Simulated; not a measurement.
# BeNaH (singlet): correlated methods under varied settings at distance Be1–H3 = 1.084 Å, part 2 of 2

Gaussian basis; the settings change from run to run. The steps go on from the part before.

### Step 7. CCSDT on UHF/aug-cc-pVDZ

File in.yaml:

```yaml
crystal:
  periodic: [false, false, false]
  atoms:
    - {symbol: Be, position_ang: [0.000000, 0.000000, 0.531133]}
    - {symbol: Na, position_ang: [0.000000, 0.000000, -2.146267]}
    - {symbol: H, position_ang: [0.000000, 0.000000, 1.615133]}
basis:
  gaussian: {orbitals: aug-cc-pVDZ}
magnetization: {spin_polarized: true, initial_magnetization: 0}
correlation: {method: ccsdt, electrons: outside_noble_gas}
scf: {lower_state_search: off}
```

Command:

```console
$ dft run in.yaml --threads 1 --pin off --events-out ev --progress --plain --max-ram 2393MiB
```

The program printed:

```text
Functional definition: HF
  name "HF"
  cite "Fock, Z. Phys. 61, 126 (1930) doi:10.1007/BF01340294"
  parent pbe
  exchange = exact_x
  correlation = 0
these checks for a lower state are left out or cut short: stability, starts, cluster_reference, orbital_swaps, neighbouring_geometries, increment
956 factors; integrals over basis functions are off by at most 1.3e-7 eV
mean field evaluation 1: about -4815.6754 eV, gradient 5.4e0 eV
mean field evaluation 2: about -4815.7124 eV, gradient 5.5e0 eV
mean field evaluation 4: about -4816.1777 eV, gradient 2.0e-1 eV
mean field evaluation 8: about -4816.1783 eV, gradient 1.6e-3 eV
mean field -4816.17829955 eV, -176.9912879855 hartree, gradient 1.2e-6 eV, S^2 0.000000; 0 other end points of the search recorded, 0 dependent functions left out
6 core orbitals not correlated: weight in the atoms' cores, before any rotation towards them, 1.000 or more for the frozen orbitals, at most 0.000 for the correlated occupied ones
reference -4816.17829955 eV, -176.9912879855 hartree; 2, 2 occupied and 51, 51 virtual orbitals, 956 factors
second order -1.42933444 eV of doubles, -0.00000000 eV of singles
cycle   1  -1.78212215 eV  change   -3.5e-1 eV  update   6.8e-2
cycle   2  -2.00387186 eV  change   -2.2e-1 eV  update   3.3e-2
cycle   3  -2.01067039 eV  change   -6.8e-3 eV  update   8.8e-3
cycle   4  -2.01248653 eV  change   -1.8e-3 eV  update   4.2e-3
cycle   5  -2.01351472 eV  change   -1.0e-3 eV  update   1.3e-3
cycle   6  -2.01338122 eV  change    1.3e-4 eV  update   5.7e-4
cycle   7  -2.01325258 eV  change    1.3e-4 eV  update   2.2e-4
cycle   8  -2.01332247 eV  change   -7.0e-5 eV  update   9.4e-5
cycle   9  -2.01335054 eV  change   -2.8e-5 eV  update   3.6e-5
cycle  10  -2.01333186 eV  change    1.9e-5 eV  update   1.6e-5
cycle  11  -2.01333017 eV  change    1.7e-6 eV  update   7.6e-6
cycle  12  -2.01332871 eV  change    1.5e-6 eV  update   2.8e-6
cycle  13  -2.01332887 eV  change   -1.6e-7 eV  update   1.4e-6
cycle  14  -2.01332981 eV  change   -9.4e-7 eV  update   6.3e-7
cycle  15  -2.01332997 eV  change   -1.6e-7 eV  update   2.6e-7
Total energy: -4818.19162952 eV, -177.0652764971 hartree
Checks for a lower state left out: stability, starts, cluster_reference, orbital_swaps, neighbouring_geometries, increment
```

It took 8.5 s on 1 thread of Intel Xeon at 2.60GHz, shared host; peak memory 0.31 GiB.

From the report: ⟨S²⟩ of the determinant 0.000 (pure singlet: 0.00); correlation -2.0133 eV; T1 0.010; largest double amplitude 0.06.

### Step 8. BCCD(T) on UHF/6-31++G**

Changes to in.yaml since step 7:

```diff
@@ -7,5 +7,5 @@
 basis:
-  gaussian: {orbitals: aug-cc-pVDZ}
+  gaussian: {orbitals: "6-31++G**"}
 magnetization: {spin_polarized: true, initial_magnetization: 0}
-correlation: {method: ccsdt, electrons: outside_noble_gas}
-scf: {lower_state_search: off}
+correlation: {method: bccd_t, electrons: outside_noble_gas}
+accuracy: high
```

The command is unchanged.

The program printed:

```text
Functional definition: HF
  name "HF"
  cite "Fock, Z. Phys. 61, 126 (1930) doi:10.1007/BF01340294"
  parent pbe
  exchange = exact_x
  correlation = 0
797 factors; integrals over basis functions are off by at most 3.4e-9 eV
mean field evaluation 1: about -4815.3584 eV, gradient 5.6e0 eV
mean field evaluation 2: about -4815.3623 eV, gradient 5.6e0 eV
mean field evaluation 4: about -4815.8336 eV, gradient 2.1e-1 eV
mean field evaluation 8: about -4815.8345 eV, gradient 1.0e-3 eV
mean field evaluation 16: about -4815.8223 eV, gradient 4.6e-1 eV
mean field evaluation 32: about -4815.8334 eV, gradient 2.2e-1 eV
mean field evaluation 64: about -4815.8295 eV, gradient 1.0e-1 eV
mean field evaluation 96: about -4813.8884 eV, gradient 1.8e-2 eV
mean field evaluation 128: about -4813.3944 eV, gradient 2.1e0 eV
mean field evaluation 160: about -4812.5919 eV, gradient 3.1e-2 eV
mean field evaluation 192: about -4812.8169 eV, gradient 2.3e0 eV
mean field evaluation 224: about -4813.8842 eV, gradient 1.6e-1 eV
mean field evaluation 256: about -4813.4630 eV, gradient 2.3e0 eV
mean field evaluation 288: about -4812.6336 eV, gradient 1.2e-1 eV
mean field -4815.83476355 eV, -176.9786632705 hartree, gradient 3.9e-8 eV, S^2 0.032456; 10 other end points of the search recorded, 0 dependent functions left out
determinant -4815.83476355 eV, -176.9786632705 hartree, with singles and doubles -4817.73902681 eV, -177.0486436543 hartree
determinant -4813.94136656 eV, -176.9090822143 hartree, with singles and doubles -4815.44897175 eV, -176.9644856832 hartree
determinant -4813.88841508 eV, -176.9071362835 hartree, with singles and doubles -4815.56589754 eV, -176.9687826268 hartree
determinant -4812.63310184 eV, -176.8610043729 hartree, with no singles and doubles
determinant -4812.59184765 eV, -176.8594883094 hartree, with singles and doubles -4813.92034544 eV, -176.9083097023 hartree
determinant -4815.83476355 eV, -176.9786632705 hartree, with singles and doubles -4817.69495482 eV, -177.0470240387 hartree
determinant -4813.94136656 eV, -176.9090822143 hartree, with singles and doubles -4815.46184620 eV, -176.9649588107 hartree
determinant -4813.88841508 eV, -176.9071362835 hartree, with singles and doubles -4815.58348749 eV, -176.9694290454 hartree
6 core orbitals not correlated: weight in the atoms' cores, before any rotation towards them, 1.000 or more for the frozen orbitals, at most 0.000 for the correlated occupied ones
reference -4815.83476355 eV, -176.9786632705 hartree; 2, 2 occupied and 40, 40 virtual orbitals, 797 factors
second order -1.34788802 eV of doubles, -0.00000000 eV of singles
cycle   1  -1.86479515 eV  change   -4.6e-3 eV  update   6.9e-3
cycle   2  -1.86129441 eV  change    3.5e-3 eV  update   4.4e-3
cycle   3  -1.85902357 eV  change    2.3e-3 eV  update   2.9e-3
cycle   4  -1.85920157 eV  change   -1.8e-4 eV  update   1.4e-3
cycle   5  -1.85966185 eV  change   -4.6e-4 eV  update   5.8e-4
cycle   6  -1.85981817 eV  change   -1.6e-4 eV  update   2.2e-4
cycle   7  -1.85986094 eV  change   -4.3e-5 eV  update   6.9e-5
cycle   8  -1.85986930 eV  change   -8.4e-6 eV  update   2.2e-5
cycle   9  -1.85986833 eV  change    9.6e-7 eV  update   9.4e-6
cycle  10  -1.85986617 eV  change    2.2e-6 eV  update   4.1e-6
cycle  11  -1.85986567 eV  change    5.0e-7 eV  update   1.8e-6
cycle  12  -1.85986575 eV  change   -8.4e-8 eV  update   7.6e-7
cycle  13  -1.85986603 eV  change   -2.7e-7 eV  update   2.8e-7
cycle  14  -1.85986603 eV  change   -6.5e-9 eV  update   1.3e-7
cycle  15  -1.85986605 eV  change   -1.3e-8 eV  update   5.3e-8
cycle  16  -1.85986605 eV  change   -4.9e-9 eV  update   3.7e-8
cycle  17  -1.85986605 eV  change    6.1e-9 eV  update   3.0e-8
cycle  18  -1.85986606 eV  change   -1.0e-8 eV  update   1.0e-7
cycle  19  -1.85986606 eV  change   -5.0e-9 eV  update   4.5e-8
cycle  20  -1.85986606 eV  change    1.7e-9 eV  update   2.5e-8
cycle  21  -1.85986606 eV  change    1.9e-9 eV  update   1.4e-8
cycle  22  -1.85986605 eV  change    2.5e-9 eV  update   8.3e-9
cycle  23  -1.85986605 eV  change    1.2e-9 eV  update   3.9e-9
cycle  24  -1.85986605 eV  change  -8.9e-11 eV  update   1.5e-9
cycle  25  -1.85986605 eV  change  -2.5e-10 eV  update  5.3e-10
cycle  26  -1.85986605 eV  change  -9.7e-11 eV  update  1.9e-10
perturbative correction -0.02646549 eV, -0.0009725886 hartree
Total energy: -4817.72109509 eV, -177.0479846759 hartree
```

Wall time 6 s (1 thread of Intel Xeon at 2.60GHz, shared host).

From the report: ⟨S²⟩ of the determinant 0.032 (pure singlet: 0.00); correlation -1.8863 eV; largest double amplitude 0.07.

### Step 9. CCSD(T)/cc-pVTZ

File in.yaml:

```yaml
crystal:
  periodic: [false, false, false]
  atoms:
    - {symbol: Be, position_ang: [0.000000, 0.000000, 0.531133]}
    - {symbol: Na, position_ang: [0.000000, 0.000000, -2.146267]}
    - {symbol: H, position_ang: [0.000000, 0.000000, 1.615133]}
basis:
  gaussian: {orbitals: cc-pVTZ}
magnetization: {spin_polarized: false}
hamiltonian: {xc: {name: B3LYP}}
correlation: {method: ccsd_t, electrons: valence}
scf: {lower_state_search: full}
output: {forces: true}
```

Same command.

The program printed:

```text
Functional definition: B3LYP
  name "B3LYP"
  cite "Stephens, Devlin, Chabalowski & Frisch, J. Phys. Chem. 98, 11623 (1994) doi:10.1021/j100096a001"
  cite "Becke, Phys. Rev. A 38, 3098 (1988) doi:10.1103/PhysRevA.38.3098"
  cite "Lee, Yang & Parr, Phys. Rev. B 37, 785 (1988) doi:10.1103/PhysRevB.37.785"
  cite "Vosko, Wilk & Nusair, Can. J. Phys. 58, 1200 (1980) doi:10.1139/p80-159"
  parameter a0 = 0.2
  parameter ax = 0.72
  parameter ac = 0.81
  exchange = (1 - a0 - ax)*slater_x + ax*b88_x + a0*exact_x
  correlation = (1 - ac)*vwn_rpa_c + ac*lyp_c
443 factors; integrals over basis functions are off by at most 1.5e-3 eV
mean field evaluation 1: about -4831.1572 eV, gradient 1.5e1 eV
mean field evaluation 2: about -4831.1571 eV, gradient 1.5e1 eV
mean field evaluation 4: about -4832.3506 eV, gradient 2.9e0 eV
mean field evaluation 8: about -4832.4227 eV, gradient 6.1e-2 eV
mean field evaluation 16: about -4832.4227 eV, gradient 1.2e-6 eV
mean field -4832.42267764 eV, -177.5882578694 hartree, gradient 1.2e-6 eV, S^2 0.000000; 0 other end points of the search recorded, 0 dependent functions left out
1 core orbitals not correlated: weight in the atoms' cores, before any rotation towards them, 1.000 or more for the frozen orbitals, at most 0.000 for the correlated occupied ones
reference -4816.23439254 eV, -176.9933493648 hartree; 7, 7 occupied and 70, 70 virtual orbitals, 443 factors
second order -2.40196254 eV of doubles, -0.14360062 eV of singles
cycle   1  -2.82871956 eV  change   -2.9e-1 eV  update   6.5e-2
cycle   2  -3.00228636 eV  change   -1.7e-1 eV  update   3.0e-2
cycle   3  -3.01774481 eV  change   -1.5e-2 eV  update   1.0e-2
cycle   4  -3.01856476 eV  change   -8.2e-4 eV  update   4.7e-3
cycle   5  -3.01891845 eV  change   -3.5e-4 eV  update   1.8e-3
cycle   6  -3.01885019 eV  change    6.8e-5 eV  update   9.0e-4
cycle   7  -3.01885786 eV  change   -7.7e-6 eV  update   4.1e-4
cycle   8  -3.01890660 eV  change   -4.9e-5 eV  update   1.6e-4
cycle   9  -3.01890575 eV  change    8.5e-7 eV  update   4.7e-5
cycle  10  -3.01889189 eV  change    1.4e-5 eV  update   1.6e-5
cycle  11  -3.01889097 eV  change    9.2e-7 eV  update   6.6e-6
cycle  12  -3.01889140 eV  change   -4.3e-7 eV  update   1.8e-6
perturbative correction -0.05609182 eV, -0.0020613364 hartree
the calculation of the forces begins
Total energy: -4819.30937575 eV, -177.1063529137 hartree
Atom 0 at     0.000000     0.000000     0.531133 Å, force    -0.000000    -0.000000    -6.769469 eV/Å
Atom 1 at     0.000000     0.000000    -2.146267 Å, force     0.000000    -0.000000     0.113494 eV/Å
Atom 2 at     0.000000     0.000000     1.615133 Å, force     0.000000     0.000000     6.655975 eV/Å
Dipole moment:    -0.000000     0.000000    -1.021818 e Å
```

It took 12 s on 1 thread of Intel Xeon at 2.60GHz, shared host; peak memory 0.27 GiB.

From the report: correlation -3.0750 eV; T1 0.017; largest double amplitude 0.07. The orbitals are Kohn-Sham ones, so correlation energy and T1 don't compare with those on Hartree-Fock orbitals.

### Step 10. The runs in one table

```csv
level,correlated,functions,energy (eV),time
CISD/def2-TZVP,outside noble gas,57,-4818.0982,1.1 s
"CASSCF(2,4)/6-31G*",,36,-4816.5996,0.27 s
CCSD on RHF/cc-pVTZ,valence,78,-4819.2615,4.5 s
BCCD(T) on RHF/6-31G*,all,36,-4817.6208,1.5 s
BCCD(T) on RHF/def2-mTZVP,all,28,-4819.7368,0.9 s
CCSDT on UHF/aug-cc-pVDZ,outside noble gas,59,-4818.1916,8.5 s
BCCD(T) on UHF/6-31++G**,outside noble gas,48,-4817.7211,6 s
CCSD(T)/cc-pVTZ (on B3LYP orbitals),valence,78,-4819.3094,12 s
```

### Step 11. Summary of results

What follows sums up all 2 parts.

```
quantity                                      value
    runs                                          8
quickest                 CASSCF(2,4)/6-31G*, 0.27 s
 slowest  CCSD(T)/cc-pVTZ (on B3LYP orbitals), 12 s
```

**Reading.** Total energies in different bases, with other cores or another treatment of relativity can't be set against each other. CCSD(T)/cc-pVTZ (on B3LYP orbitals) took 44 times as long as CASSCF(2,4)/6-31G*; the jobs differ in more than the method.
